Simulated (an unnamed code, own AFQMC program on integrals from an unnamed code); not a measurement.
**GeH₂ (triplet): quantum Monte Carlo beside coupled cluster at distance Ge1–H2 = 2.895 Å, cc-pVDZ**

How near does AFQMC come to the top of the ladder for GeH₂ (triplet)?

Computed with the unnamed code, Gaussian basis, and an in-house AFQMC program on its integrals; all values are calculated. Level: cc-pVDZ, frozen cores.

Plan: Full CI; PBE (unrestricted); r2SCAN (unrestricted); PBE0 (unrestricted); B3LYP (unrestricted); wB97M-V (unrestricted); B2PLYP (unrestricted); CCSD(T) on ROHF; CCSDT(Q) on ROHF; Phaseless AFQMC, CISD trial on ROHF; Phaseless AFQMC, single-determinant trial on ROHF; Phaseless AFQMC, CISD trial on ROHF; Phaseless AFQMC, CISD trial on ROHF; CCSD(T) on UHF; CCSDT(Q) on UHF; Phaseless AFQMC, CISD trial on UHF; Phaseless AFQMC, single-determinant trial on UHF; Phaseless AFQMC, CISD trial on UHF; Phaseless AFQMC, CISD trial on UHF.

2 further runs of the same task are left out: 2 that didn't finish.

## 1. The geometry

The geometry derives from a PBE0/def2-TZVP stationary point (not a proven minimum). One bond is set to the value named and the two fragments are kept rigid. No spin-orbit coupling is included. The filled d shell of Ge may be among the frozen orbitals whatever the setting's name suggests; the logs give the count.

3 atoms, charge 0, spin multiplicity 3.

Atoms are counted from 1 here; the program's logs count them from 0.

Bond lengths: Ge1–H3 1.541 Å.

## 2. Full CI

in.yaml

```yaml
crystal:
  periodic: [false, false, false]
  atoms:
    - {symbol: Ge, position_ang: [0.000000, -0.029925, 0.015840]}
    - {symbol: H, position_ang: [0.000000, 1.416732, -2.491790]}
    - {symbol: H, position_ang: [0.000000, 0.739894, 1.350241]}
basis:
  gaussian: {orbitals: cc-pVDZ}
magnetization: {spin_polarized: false, initial_magnetization: 2}
correlation: {method: fci, electrons: outside_noble_gas}
```

On the command line:

```bash
dft run in.yaml --threads 1 --pin off --events-out ev --progress --plain --max-ram 1382MiB
```

What it wrote, cut to the lines that bear on the results:

```text
Functional definition: HF
  name "HF"
  cite "Fock, Z. Phys. 61, 126 (1930) doi:10.1007/BF01340294"
  parent pbe
[...]
686 factors; integrals over basis functions are off by at most 1.1e-7 eV
[...]
mean field -56500.54331557 eV, -2076.3566694035 hartree, gradient 2.2e-6 eV, S^2 2.000000; 6 other end points of the search recorded, 0 dependent functions left out
[...]
determinant -56500.54331557 eV, -2076.3566694035 hartree, with singles and doubles -56502.90901016 eV, -2076.4436070762 hartree
determinant -56500.31577511 eV, -2076.3483074458 hartree, with singles and doubles -56502.67181152 eV, -2076.4348901870 hartree
determinant -56500.54331557 eV, -2076.3566694035 hartree, with singles and doubles -56502.91395835 eV, -2076.4437889188 hartree
determinant -56500.31577511 eV, -2076.3483074458 hartree, with singles and doubles -56502.67183280 eV, -2076.4348909689 hartree
14 core orbitals not correlated: weight in the atoms' cores, before any rotation towards them, 1.000 or more for the frozen orbitals, at most 0.000 for the correlated occupied ones
reference -56500.54331557 eV, -2076.3566694035 hartree; 4, 2 occupied and 19, 21 virtual orbitals, 686 factors
state -56502.97505501 eV, -2076.4460341796 hartree
Total energy: -56502.97505501 eV, -2076.4460341796 hartree
```

Wall time 7.5 s (1 thread of Arm Neoverse V1, shared host).

From the report: 1,563,320 determinants, symmetry A''.

## 3. PBE (unrestricted)

in.yaml, as its differences from that of step 2:

```diff
@@ -8,3 +8,4 @@
   gaussian: {orbitals: cc-pVDZ}
-magnetization: {spin_polarized: false, initial_magnetization: 2}
-correlation: {method: fci, electrons: outside_noble_gas}
+magnetization: {spin_polarized: true, initial_magnetization: 2}
+hamiltonian: {xc: {name: PBE}}
+output: {orbitals: {seedname: orbitals}}
```

The command is unchanged.

What it wrote, cut to the lines that bear on the results:

```text
Functional definition: PBE
  name "PBE"
  cite "Perdew, Burke & Ernzerhof, Phys. Rev. Lett. 77, 3865 (1996) doi:10.1103/PhysRevLett.77.3865"
  parent pbe
[...]
415 factors; integrals over basis functions are off by at most 1.2e-3 eV
[...]
mean field -56536.51183334 eV, -2077.6784880512 hartree, gradient 1.6e-5 eV, S^2 2.016949; 6 other end points of the search recorded, 0 dependent functions left out
reference -56536.51186602 eV, -2077.6784892520 hartree; 18, 16 occupied and 19, 21 virtual orbitals, 415 factors
Total energy: -56536.51186602 eV, -2077.6784892520 hartree
```

Wall time 1.7 s (1 thread of Arm Neoverse V1, shared host).

From the report: ⟨S²⟩ of the determinant 2.017 (pure triplet: 2.00).

## 4. r2SCAN (unrestricted)

in.yaml, as its differences from that of step 3:

```diff
@@ -9,3 +9,2 @@
 magnetization: {spin_polarized: true, initial_magnetization: 2}
-hamiltonian: {xc: {name: PBE}}
-output: {orbitals: {seedname: orbitals}}
+hamiltonian: {xc: {name: r2SCAN}}
```

The command is unchanged.

What it wrote, cut to the lines that bear on the results:

```text
Functional definition: r2SCAN
  name "r2SCAN"
  cite "Furness, Kaplan, Ning, Perdew & Sun, J. Phys. Chem. Lett. 11, 8208 (2020) doi:10.1021/acs.jpclett.0c02405"
  cite "Furness, Kaplan, Ning, Perdew & Sun, J. Phys. Chem. Lett. 11, 9248 (2020) doi:10.1021/acs.jpclett.0c03077"
  parent r2scan
[...]
415 factors; integrals over basis functions are off by at most 1.2e-3 eV
[...]
mean field -56544.83867841 eV, -2077.9844939635 hartree, gradient 4.5e-6 eV, S^2 2.045493; 4 other end points of the search recorded, 0 dependent functions left out
reference -56544.83868857 eV, -2077.9844943366 hartree; 18, 16 occupied and 19, 21 virtual orbitals, 415 factors
Total energy: -56544.83868857 eV, -2077.9844943366 hartree
```

Run time: 4 s. Hardware: 1 thread of Arm Neoverse V1, shared host.

From the report: ⟨S²⟩ of the determinant 2.045 (pure triplet: 2.00).

## 5. PBE0 (unrestricted)

in.yaml, as its differences from that of step 4:

```diff
@@ -9,2 +9,3 @@
 magnetization: {spin_polarized: true, initial_magnetization: 2}
-hamiltonian: {xc: {name: r2SCAN}}
+hamiltonian: {xc: {name: PBE0}}
+output: {orbitals: {seedname: orbitals}}
```

Same command.

What it wrote, cut to the lines that bear on the results:

```text
Functional definition: PBE0
  name "PBE0"
  cite "Adamo & Barone, J. Chem. Phys. 110, 6158 (1999) doi:10.1063/1.478522"
  cite "Perdew, Burke & Ernzerhof, Phys. Rev. Lett. 77, 3865 (1996) doi:10.1103/PhysRevLett.77.3865"
  parent pbe
[...]
415 factors; integrals over basis functions are off by at most 1.2e-3 eV
[...]
mean field -56538.02511938 eV, -2077.7341002875 hartree, gradient 7.9e-6 eV, S^2 2.021572; 3 other end points of the search recorded, 0 dependent functions left out
reference -56538.02514407 eV, -2077.7341011946 hartree; 18, 16 occupied and 19, 21 virtual orbitals, 415 factors
Total energy: -56538.02514407 eV, -2077.7341011946 hartree
```

Run time: 1.8 s. Hardware: 1 thread of Arm Neoverse V1, shared host.

From the report: ⟨S²⟩ of the determinant 2.022 (pure triplet: 2.00).

## 6. B3LYP (unrestricted)

in.yaml, as its differences from that of step 5:

```diff
@@ -9,3 +9,2 @@
 magnetization: {spin_polarized: true, initial_magnetization: 2}
-hamiltonian: {xc: {name: PBE0}}
-output: {orbitals: {seedname: orbitals}}
+hamiltonian: {xc: {name: B3LYP}}
```

Same command.

What it wrote, cut to the lines that bear on the results:

```text
Functional definition: B3LYP
  name "B3LYP"
  cite "Stephens, Devlin, Chabalowski & Frisch, J. Phys. Chem. 98, 11623 (1994) doi:10.1021/j100096a001"
  cite "Becke, Phys. Rev. A 38, 3098 (1988) doi:10.1103/PhysRevA.38.3098"
  cite "Lee, Yang & Parr, Phys. Rev. B 37, 785 (1988) doi:10.1103/PhysRevB.37.785"
  cite "Vosko, Wilk & Nusair, Can. J. Phys. 58, 1200 (1980) doi:10.1139/p80-159"
[...]
415 factors; integrals over basis functions are off by at most 1.2e-3 eV
[...]
mean field -56546.64925248 eV, -2078.0510313333 hartree, gradient 3.8e-6 eV, S^2 2.017783; 4 other end points of the search recorded, 0 dependent functions left out
reference -56546.64946037 eV, -2078.0510389729 hartree; 18, 16 occupied and 19, 21 virtual orbitals, 415 factors
Total energy: -56546.64946037 eV, -2078.0510389729 hartree
```

It took 2.4 s on 1 thread of Arm Neoverse V1, shared host.

From the report: ⟨S²⟩ of the determinant 2.018 (pure triplet: 2.00).

## 7. wB97M-V (unrestricted)

in.yaml, as its differences from that of step 6:

```diff
@@ -9,2 +9,3 @@
 magnetization: {spin_polarized: true, initial_magnetization: 2}
-hamiltonian: {xc: {name: B3LYP}}
+hamiltonian: {xc: {name: wB97M-V}}
+output: {orbitals: {seedname: orbitals}}
```

Same command.

What it wrote, cut to the lines that bear on the results:

```text
Functional definition: wB97M-V
  name "wB97M-V"
  cite "Mardirossian & Head-Gordon, J. Chem. Phys. 144, 214110 (2016) doi:10.1063/1.4952647"
  cite "Becke, J. Chem. Phys. 107, 8554 (1997) doi:10.1063/1.475007"
  cite "Vydrov & Van Voorhis, J. Chem. Phys. 133, 244103 (2010) doi:10.1063/1.3521275"
  # Of w^i u^j: cxij and so on, Table III.
[...]
  gx(w, u) = 1 - cx + cx01*u + cx10*w
[...]
415 factors; integrals over basis functions are off by at most 1.2e-3 eV
122 factors; integrals over basis functions are off by at most 2.6e-5 eV
[...]
mean field -56541.78267367 eV, -2077.8721878605 hartree, gradient 9.3e-6 eV, S^2 2.016857; 1 other end points of the search recorded, 0 dependent functions left out
reference -56541.78270424 eV, -2077.8721889841 hartree; 18, 16 occupied and 19, 21 virtual orbitals, 415 factors
Total energy: -56541.78270424 eV, -2077.8721889841 hartree
```

It took 13 s on 1 thread of Arm Neoverse V1, shared host.

From the report: ⟨S²⟩ of the determinant 2.017 (pure triplet: 2.00).

## 8. B2PLYP (unrestricted)

in.yaml, as its differences from that of step 7:

```diff
@@ -9,3 +9,3 @@
 magnetization: {spin_polarized: true, initial_magnetization: 2}
-hamiltonian: {xc: {name: wB97M-V}}
-output: {orbitals: {seedname: orbitals}}
+hamiltonian: {xc: {name: B2PLYP}}
+correlation: {electrons: outside_noble_gas}
```

The command is unchanged.

What it wrote, cut to the lines that bear on the results:

```text
Functional definition: B2PLYP
  name "B2PLYP"
  cite "Grimme, J. Chem. Phys. 124, 034108 (2006) doi:10.1063/1.2148954"
  cite "Becke, Phys. Rev. A 38, 3098 (1988) doi:10.1103/PhysRevA.38.3098"
  cite "Lee, Yang & Parr, Phys. Rev. B 37, 785 (1988) doi:10.1103/PhysRevB.37.785"
[...]
415 factors; integrals over basis functions are off by at most 1.2e-3 eV
[...]
mean field -56533.20413441 eV, -2077.5569323574 hartree, gradient 6.5e-6 eV, S^2 2.027661; 4 other end points of the search recorded, 0 dependent functions left out
14 core orbitals not correlated: weight in the atoms' cores, before any rotation towards them, 0.999 or more for the frozen orbitals, at most 0.000 for the correlated occupied ones
reference -56533.20426650 eV, -2077.5569372119 hartree; 4, 2 occupied and 19, 21 virtual orbitals, 415 factors
second order -2.12593977 eV of doubles, -0.00000000 eV of singles
Total energy: -56533.77827024 eV, -2077.5780314602 hartree
```

Run time: 1.5 s. Hardware: 1 thread of Arm Neoverse V1, shared host.

From the report: ⟨S²⟩ of the determinant 2.028 (pure triplet: 2.00).

## 9. CCSD(T) on ROHF

in.yaml, as its differences from that of step 8:

```diff
@@ -8,4 +8,3 @@
   gaussian: {orbitals: cc-pVDZ}
-magnetization: {spin_polarized: true, initial_magnetization: 2}
-hamiltonian: {xc: {name: B2PLYP}}
-correlation: {electrons: outside_noble_gas}
+magnetization: {spin_polarized: false, initial_magnetization: 2}
+correlation: {method: ccsd_t, electrons: outside_noble_gas, hamiltonian_folder: ham}
```

Launched as before.

What it wrote, cut to the lines that bear on the results:

```text
Functional definition: HF
  name "HF"
  cite "Fock, Z. Phys. 61, 126 (1930) doi:10.1007/BF01340294"
  parent pbe
[...]
415 factors; integrals over basis functions are off by at most 1.2e-3 eV
[...]
mean field -56500.54326756 eV, -2076.3566676391 hartree, gradient 1.7e-6 eV, S^2 2.000000; 6 other end points of the search recorded, 0 dependent functions left out
[...]
14 core orbitals not correlated: weight in the atoms' cores, before any rotation towards them, 1.000 or more for the frozen orbitals, at most 0.000 for the correlated occupied ones
reference -56500.54326756 eV, -2076.3566676391 hartree; 4, 2 occupied and 19, 21 virtual orbitals, 415 factors
second order -1.71271920 eV of doubles, -0.06055462 eV of singles
cycle   1  -2.37094087 eV  change    4.5e-6 eV  update   4.2e-6
perturbative correction -0.04310391 eV, -0.0015840395 hartree
Total energy: -56502.95731234 eV, -2076.4453821485 hartree
```

It took 2.4 s on 1 thread of Arm Neoverse V1, shared host.

From the report: correlation -2.4140 eV; T1 0.031; largest double amplitude 0.07.

This run also writes the integrals to the folder ham.

## 10. CCSDT(Q) on ROHF

in.yaml, as its differences from that of step 9:

```diff
@@ -9,2 +9,2 @@
 magnetization: {spin_polarized: false, initial_magnetization: 2}
-correlation: {method: ccsd_t, electrons: outside_noble_gas, hamiltonian_folder: ham}
+correlation: {method: ccsdt_q, electrons: outside_noble_gas}
```

Same command.

What it wrote, cut to the lines that bear on the results:

```text
Functional definition: HF
  name "HF"
  cite "Fock, Z. Phys. 61, 126 (1930) doi:10.1007/BF01340294"
  parent pbe
[...]
686 factors; integrals over basis functions are off by at most 1.1e-7 eV
[...]
mean field -56500.54331557 eV, -2076.3566694035 hartree, gradient 2.2e-6 eV, S^2 2.000000; 6 other end points of the search recorded, 0 dependent functions left out
[...]
reference -56500.54331557 eV, -2076.3566694035 hartree; 4, 2 occupied and 19, 21 virtual orbitals, 686 factors
second order -1.71273292 eV of doubles, -0.06055401 eV of singles
cycle   1  -2.17783866 eV  change   -4.0e-1 eV  update   5.9e-2
[...]
cycle  27  -2.43025005 eV  change    3.6e-7 eV  update   3.7e-7
perturbative correction -0.00134936 eV, -0.0000495882 hartree
Total energy: -56502.97491499 eV, -2076.4460290338 hartree
```

It took 6 s on 1 thread of Arm Neoverse V1, shared host.

From the report: correlation -2.4316 eV; T1 0.033; largest double amplitude 0.08.

(Part 1 of 3 ends here.)
